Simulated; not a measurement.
**GdRe: one candidate of a structure search**

Where does this trial cell of GdRe go when cell and atoms are let free?

Method: DFT PBE, scalar-relativistic, plane waves, PAW.

## Step 1: Starting point

The structure is cubic, space group Pm-3m (No. 221). The conventional cell has a = 3.655 Å, b = 3.655 Å, c = 3.655 Å, α = 90.00°, β = 90.00°, γ = 90.00°. Around Gd (site symmetry m-3m) lie 8 Re at 3.17 Å. Around Re (site symmetry m-3m) lie 8 Gd at 3.17 Å.

Structure file:

```xyz
2
Lattice="3.6549 0.0000 0.0000 0.0000 3.6549 0.0000 0.0000 0.0000 3.6549" Properties=species:S:1:pos:R:3 pbc="T T T"
Gd    1.8274    1.8274    1.8274
Re    0.0000    0.0000    0.0000
```

The cell is invented: species swapped into a database cell of ScNi (Pm-3m, No. 221), with Gd on the Sc sites and Re on the Ni sites. The dimensions are guesses.

## Step 2: The guess as it stands, on a coarse mesh

Contents of input.yaml:

```yaml
crystal:
  lattice:
    - [3.654856, 0.0, 0.0]
    - [0.0, 3.654856, 0.0]
    - [0.0, 0.0, 3.654856]
  atoms:
    - { symbol: Gd, position: [0.5, 0.5, 0.5], spin: 7.0 }
    - { symbol: Re, position: [0.0, 0.0, 0.0] }
basis:
  ecutwfc: 420
kpoints:
  mp_grid: { grid: [6, 6, 6] }
hamiltonian:
  xc: pbe
scf:
  occupations: { method: gaussian, width: 0.1 }
  lower_state_search: "off"
output:
  forces: true
  stress: true
  eigenvalues: true
  populations: true
magnetization:
  spin_polarized: true
```

Launch:

```console
$ dft run input.yaml --threads 1 --pin off --max-ram 2560MiB --backend cpu --events-out ev --progress --plain --runs-dir out
```

Log:

```text
Warning: RAYON_NUM_THREADS=1 ignored (pool sized by the plan → 1); use --threads N
Gd: projections on atomic orbitals take those of the free atom [Kr 4d10] 4f7 5s2 5p6 5d1 6s2, of charge +0.00 (hamiltonian.pseudopotentials.projection_atoms); the dataset's partial waves leave at most 2.5e-4 of an orbital's norm unspanned inside its sphere
Engine: dft, x86_64-unknown-linux-gnu
Pseudopotentials: kind: paw
Pseudopotential: Gd, paw, valence charge 18, recommended cutoff 420 eV (normal), Gd.paw
Pseudopotential: Re, paw, valence charge 15, recommended cutoff 420 eV (normal), Re.paw
Functional definition: PBE
  parameter kappa = 0.804
  parameter beta = 0.06672455060314922
  exchange = pbe_x(kappa = kappa, mu = beta*pi^2/3)
  correlation = pbe_c(beta = beta)
Crystal: 2 atoms, lattice volume = 48.821 Å³
Basis set: ecut = 420 eV, 949 PW (Γ), exchange–correlation on 50×50×50 points (8 copies of the dense FFT grid, shifted against one another)
Bands: 24, of which v1, the nominal top of the filled ones, is band 17 counted from 1 (16 counted from 0)
Symmetry: 48 space group operations
Space group: Pm-3m (ITA 221), of the structure as read, at distance tolerance 3.7e-5 Å
Magnetic group: BNS 221.92 (UNI 1594), of the structure as read, at distance tolerance 3.7e-5 Å
k-points: 20 of 216
Non-local potential: Gd, projectors of the file, l = 0: 3, l = 1: 2, l = 2: 2, l = 3: 3
Non-local potential: Re, projectors of the file, l = 0: 3, l = 1: 2, l = 2: 2, l = 3: 1
PAW form: soft (Blöchl's): semilocal exchange-correlation on the pseudo side does not see the compensation charge
PAW one-centre angular grid: Gd, 590 points (default); XC on 64 Gauss nodes
PAW one-centre angular grid: Re, 590 points (default); XC on 64 Gauss nodes
Initial density: superposition of atomic densities (chi_scale 0.1, normalization cell)
Starting moments: Σ|m| = 7 μB on 1 of 2 sites
Initial wavefunctions: pseudopotential atomic-orbital guess
Functional: x = pbe(κ = 0.804, μ = 0.2195149727645171), c = pbe(β = 0.06672455060314922)
SCF iter   1: F=—  HF=-20196.362465 eV  |F-HF|=—  |Δ(HF+E_count)|=         —  Δρ=2.42e-1 (↑1.72e-1 ↓2.42e-1)  dr2=2.89e0  dr2_m=1.91e1  M=7.196 μB ∫|m|=7.502 μB  β_m=1.00  ethr=3.10e-3  ⟨swp⟩=4.6  Hψ=3442  notcnv=0
preconditioner: auto → Kerker (q_TF=auto, 2.556 Å⁻¹)  [metal: Δε(μ)=0.013 eV  Ē_g=8.364 eV  σ=0.100 eV  W_gap=0.07  n_scr=18 (ndim 8)  ℏωp=25.5 eV  f_vac=0.000  D(μ)=6.50/eV (n_scr^D=92)]
spin=Collinear: Kerker preconditioning applied to the charge; magnetization (m = ρ↑ − ρ↓) channel mixes plain (no charge-response kernel on spin).
SCF iter   2: F=—  HF=-20193.015873 eV  |F-HF|=—  |Δ(HF+E_count)|=    3.35e0  Δρ=2.21e-2 (↑2.21e-2 ↓2.19e-2)  dr2=2.20e-1  dr2_m=1.61e-1  M=6.796 μB ∫|m|=7.303 μB  β_m=0.30  ethr=3.10e-3  ⟨swp⟩=2.7  Hψ=2236  notcnv=0  defer=41
SCF iter   3: F=—  HF=-20196.016163 eV  |F-HF|=—  |Δ(HF+E_count)|=    3.00e0  Δρ=2.82e-2 (↑1.14e-2 ↓2.82e-2)  dr2=3.22e-1  dr2_m=1.42e-1  M=6.806 μB ∫|m|=7.443 μB  β_m=1.00  ethr=6.67e-4  ⟨swp⟩=2.5  Hψ=2054  notcnv=0  defer=41
SCF iter   4: F=—  HF=-20197.120787 eV  |F-HF|=—  |Δ(HF+E_count)|=    1.10e0  Δρ=8.80e-3 (↑6.51e-3 ↓8.80e-3)  dr2=1.46e-1  dr2_m=5.41e-3  M=6.600 μB ∫|m|=7.520 μB  β_m=0.30  ethr=6.67e-4  ⟨swp⟩=2.5  Hψ=1431  notcnv=0  defer=41
SCF iter   5: F=—  HF=-20197.976992 eV  |F-HF|=—  |Δ(HF+E_count)|=   8.56e-1  Δρ=5.41e-3 (↑5.41e-3 ↓4.03e-3)  dr2=8.63e-3  dr2_m=6.00e-3  M=6.530 μB ∫|m|=7.538 μB  β_m=0.30  ethr=4.42e-4  ⟨swp⟩=2.3  Hψ=1932  notcnv=0  defer=41
SCF iter   6: F=—  HF=-20198.381037 eV  |F-HF|=—  |Δ(HF+E_count)|=   4.04e-1  Δρ=5.26e-3 (↑5.26e-3 ↓3.99e-3)  dr2=1.19e-2  dr2_m=5.58e-3  M=6.484 μB ∫|m|=7.575 μB  β_m=0.30  ethr=2.62e-5  ⟨swp⟩=2.0  Hψ=1583  notcnv=0  defer=41
Mixer restart at iter 6: flushing history
spin-set hold released at iteration 6 (site moments contracting): the magnetisation degrees of freedom join the quasi-Newton model from the next iteration; the mixer history was flushed
SCF iter   7: F=—  HF=-20198.577074 eV  |F-HF|=—  |Δ(HF+E_count)|=   1.96e-1  Δρ=4.03e-3 (↑4.03e-3 ↓3.64e-3)  dr2=2.65e-3  dr2_m=5.33e-3  M=6.448 μB ∫|m|=7.622 μB  β_m=0.65  ethr=2.62e-5  ⟨swp⟩=2.0  Hψ=1414  notcnv=0  defer=41
SCF iter   8: F=—  HF=-20198.786728 eV  |F-HF|=—  |Δ(HF+E_count)|=   2.10e-1  Δρ=4.33e-3 (↑4.33e-3 ↓3.75e-3)  dr2=1.95e-2  dr2_m=4.25e-3  M=6.259 μB ∫|m|=7.785 μB  β_m=0.54  ethr=8.03e-6  ⟨swp⟩=2.2  Hψ=1804  notcnv=0  defer=39
SCF iter   9: F=—  HF=-20198.782922 eV  |F-HF|=—  |Δ(HF+E_count)|=   3.81e-3  Δρ=3.20e-3 (↑2.92e-3 ↓3.20e-3)  dr2=1.93e-4  dr2_m=4.14e-3  M=6.239 μB ∫|m|=7.829 μB  β_m=0.77  ethr=8.03e-6  ⟨swp⟩=2.1  Hψ=1843  notcnv=0  defer=39
SCF iter  10: F=—  HF=-20198.788116 eV  |F-HF|=—  |Δ(HF+E_count)|=   5.19e-3  Δρ=2.84e-3 (↑2.73e-3 ↓2.84e-3)  dr2=1.79e-5  dr2_m=3.46e-3  M=6.132 μB ∫|m|=7.929 μB  β_m=0.88  ethr=5.84e-7  ⟨swp⟩=2.1  Hψ=1647  notcnv=0  defer=36
SCF iter  11: F=—  HF=-20198.802091 eV  |F-HF|=—  |Δ(HF+E_count)|=   1.40e-2  Δρ=9.26e-4 (↑5.38e-4 ↓9.26e-4)  dr2=1.14e-3  dr2_m=8.35e-5  M=5.762 μB ∫|m|=8.302 μB  β_m=0.90  ethr=5.42e-8  ⟨swp⟩=4.1  Hψ=2675  notcnv=0  defer=35
SCF iter  12: F=—  HF=-20198.801870 eV  |F-HF|=—  |Δ(HF+E_count)|=   2.21e-4  Δρ=8.98e-4 (↑6.37e-4 ↓8.98e-4)  dr2=3.13e-4  dr2_m=1.84e-4  M=5.794 μB ∫|m|=8.261 μB  β_m=0.75  ethr=5.42e-8  ⟨swp⟩=3.0  Hψ=2246  notcnv=0  defer=35
SCF iter  13: F=—  HF=-20198.801937 eV  |F-HF|=—  |Δ(HF+E_count)|=   6.67e-5  Δρ=4.57e-4 (↑3.48e-4 ↓4.57e-4)  dr2=3.56e-5  dr2_m=6.35e-5  M=5.784 μB ∫|m|=8.274 μB  β_m=0.88  ethr=5.42e-8  ⟨swp⟩=2.0  Hψ=1573  notcnv=0  defer=35
SCF iter  14: F=—  HF=-20198.801976 eV  |F-HF|=—  |Δ(HF+E_count)|=   3.92e-5  Δρ=2.85e-4 (↑2.15e-4 ↓2.85e-4)  dr2=5.15e-6  dr2_m=2.73e-5  M=5.768 μB ∫|m|=8.298 μB  β_m=0.94  ethr=5.42e-8  ⟨swp⟩=2.2  Hψ=1601  notcnv=0  defer=35
SCF iter  15: F=—  HF=-20198.802003 eV  |F-HF|=—  |Δ(HF+E_count)|=   2.71e-5  Δρ=1.08e-4 (↑7.88e-5 ↓1.08e-4)  dr2=1.07e-6  dr2_m=3.68e-6  M=5.772 μB ∫|m|=8.293 μB  β_m=0.97  ethr=1.56e-8  ⟨swp⟩=2.0  Hψ=1574  notcnv=0  defer=35
SCF iter  16: F=—  HF=-20198.802006 eV  |F-HF|=—  |Δ(HF+E_count)|=   2.79e-6  Δρ=6.32e-5 (↑4.62e-5 ↓6.32e-5)  dr2=2.86e-7  dr2_m=1.31e-6  M=5.773 μB ∫|m|=8.292 μB  β_m=0.98  ethr=3.24e-9  ⟨swp⟩=2.5  Hψ=1448  notcnv=0  defer=35
SCF iter  17: F=-20198.802007 eV  HF=-20198.802007 eV  |F-HF|=4.71e-9  |Δ(HF+E_count)|=   1.55e-6  Δρ=5.93e-6 (↑4.15e-6 ↓5.93e-6)  dr2=3.38e-9  dr2_m=1.10e-8  M=5.774 μB ∫|m|=8.290 μB  ethr=3.03e-10  ⟨swp⟩=8.5  Hψ=4390  notcnv=0
SCF 1 converged in 17 iterations: F = -20198.802007 eV  dr2 = 3.38e-9
SCF converged after 17 iterations
Magnetization: 5.7741 μB (19.3871 up, 13.6129 down)
Absolute magnetization: 8.2898 μB (∫|ρ↑−ρ↓|, with the PAW one-centre terms)
Spin contamination: 1.1522 ħ² per cell (⟨S²⟩ above its minimum at these occupations)
Per-site moments (μB) at R_I (Å): [(6.964333119268678, 1.3056442340592662), (-1.1450366188607946, 1.3056442340592662)]
Free energy (F): -20198.802007 eV
Harris-Foulkes:  -20198.802007 eV  (|F-HF|=4.71e-9)
Internal energy: -20198.784151 eV  (E = F + TS)
E sigma→0 (E₀):  -20198.793079 eV
Entropy (-TS):   -0.017856 eV (-8.928 meV/atom)
Fermi energy:    14.678719 eV
--- Per-component energies (eV) ---
  E_band       = -166.787109
  E_kinetic    = 936.130630
  E_local      = -2981.758001  (includes V_loc(G=0)·N_el)
  E_nonlocal   = 342.737536
  E_hartree    = 1167.758013
  E_xc         = -632.774293
  E_vxc        = -551.306051  (∫ρ·V_xc dr)
  E_paw        = -15109.288807  (= ΣΔE_a)
  E_vpaw       = -248.105510  (= ΣTr[D̂ρ^β])
  E_aug_tail   = -0.000074  (compensation charges beyond the density's cutoff)
  E_ewald      = -3921.589155
  E_smearing   = -0.017856  (= −TS)
  E_closure    = 0.000000  (closes the sum)
  Σ components = -20198.802007   (vs F -20198.802007, Δ=0.00e0)
--- Forces (eV/Å), atoms counted from 1 ---
  atom   1  Gd     0.00000000     0.00000000    -0.00000000
  atom   2  Re    -0.00000000     0.00000000     0.00000000
  max |Σ_I F_I| component: 7.63e-30 eV/Å
--- Stress (GPa, compression-positive) ---
      -12.586417       0.000000       0.000000
        0.000000     -12.586417      -0.000000
        0.000000       0.000000     -12.586417
  P = ⅓ Tr σ = -12.5864 GPa (-125.864 kbar)
--- Band table (eV; the first three rows and the last of 40) ---
  k-point 0 ↑: bands = ["-64.1773", "-29.3656", "-25.9568", "-25.9568", "-25.9568", "-6.6546", "-6.6546", "-6.6546", "8.9315", "11.0925", "11.0925", "11.0925", "11.1135", "11.1135", "11.1135", "11.1497", "12.2362", "12.2362", "15.1500", "15.1500", "15.1500", "18.0668", "18.0668", "21.0158"]
  k-point 1 ↑: bands = ["-64.1771", "-29.3621", "-25.9621", "-25.9561", "-25.9561", "-6.7523", "-6.6498", "-6.6498", "9.4076", "11.0493", "11.0909", "11.0924", "11.0924", "11.1182", "11.1182", "11.1350", "12.5077", "12.5538", "15.1164", "15.1164", "15.3055", "17.5125", "18.1773", "19.3185"]
  k-point 2 ↑: bands = ["-64.1769", "-29.3553", "-25.9728", "-25.9547", "-25.9547", "-6.9412", "-6.6401", "-6.6401", "10.6499", "10.9894", "11.0795", "11.0797", "11.0797", "11.1070", "11.1413", "11.1413", "13.0135", "13.1962", "15.1025", "15.1025", "15.6635", "16.3127", "17.3839", "17.7902"]
  k-point 19 ↓: bands = ["-64.6748", "-26.6388", "-26.6388", "-26.6388", "-26.2444", "-4.7585", "-4.7585", "-4.7585", "13.5529", "13.5529", "13.5529", "14.4530", "14.4530", "14.4530", "15.5301", "15.9027", "15.9027", "16.2590", "16.2590", "16.2590", "16.3663", "16.3663", "16.3663", "18.1731"]
--- Löwdin populations: 2 sites ---
  site symbol       q [e]    m [muB]
     0     Gd     18.0182     7.1202
     1     Re     14.8615    -1.3368
  spilling = 0.003647 (of n_electrons = 33.000000)
```

It took 3.6 s on 1 thread of Intel Xeon Platinum 8488C (Sapphire Rapids), shared host; peak memory 0.4 GiB.

Site by site:

```
atom  moment in the atom's sphere (μB)  Löwdin electrons
 Gd1                              6.96             18.02
 Re2                             -1.15             14.86
```

The probe gives pressure -12.6 GPa, largest force 0.00 eV/Å, gap on this mesh none (metal). A guess like this is first relaxed loosely on the coarse mesh.

(Continued in part 2 of 3.)
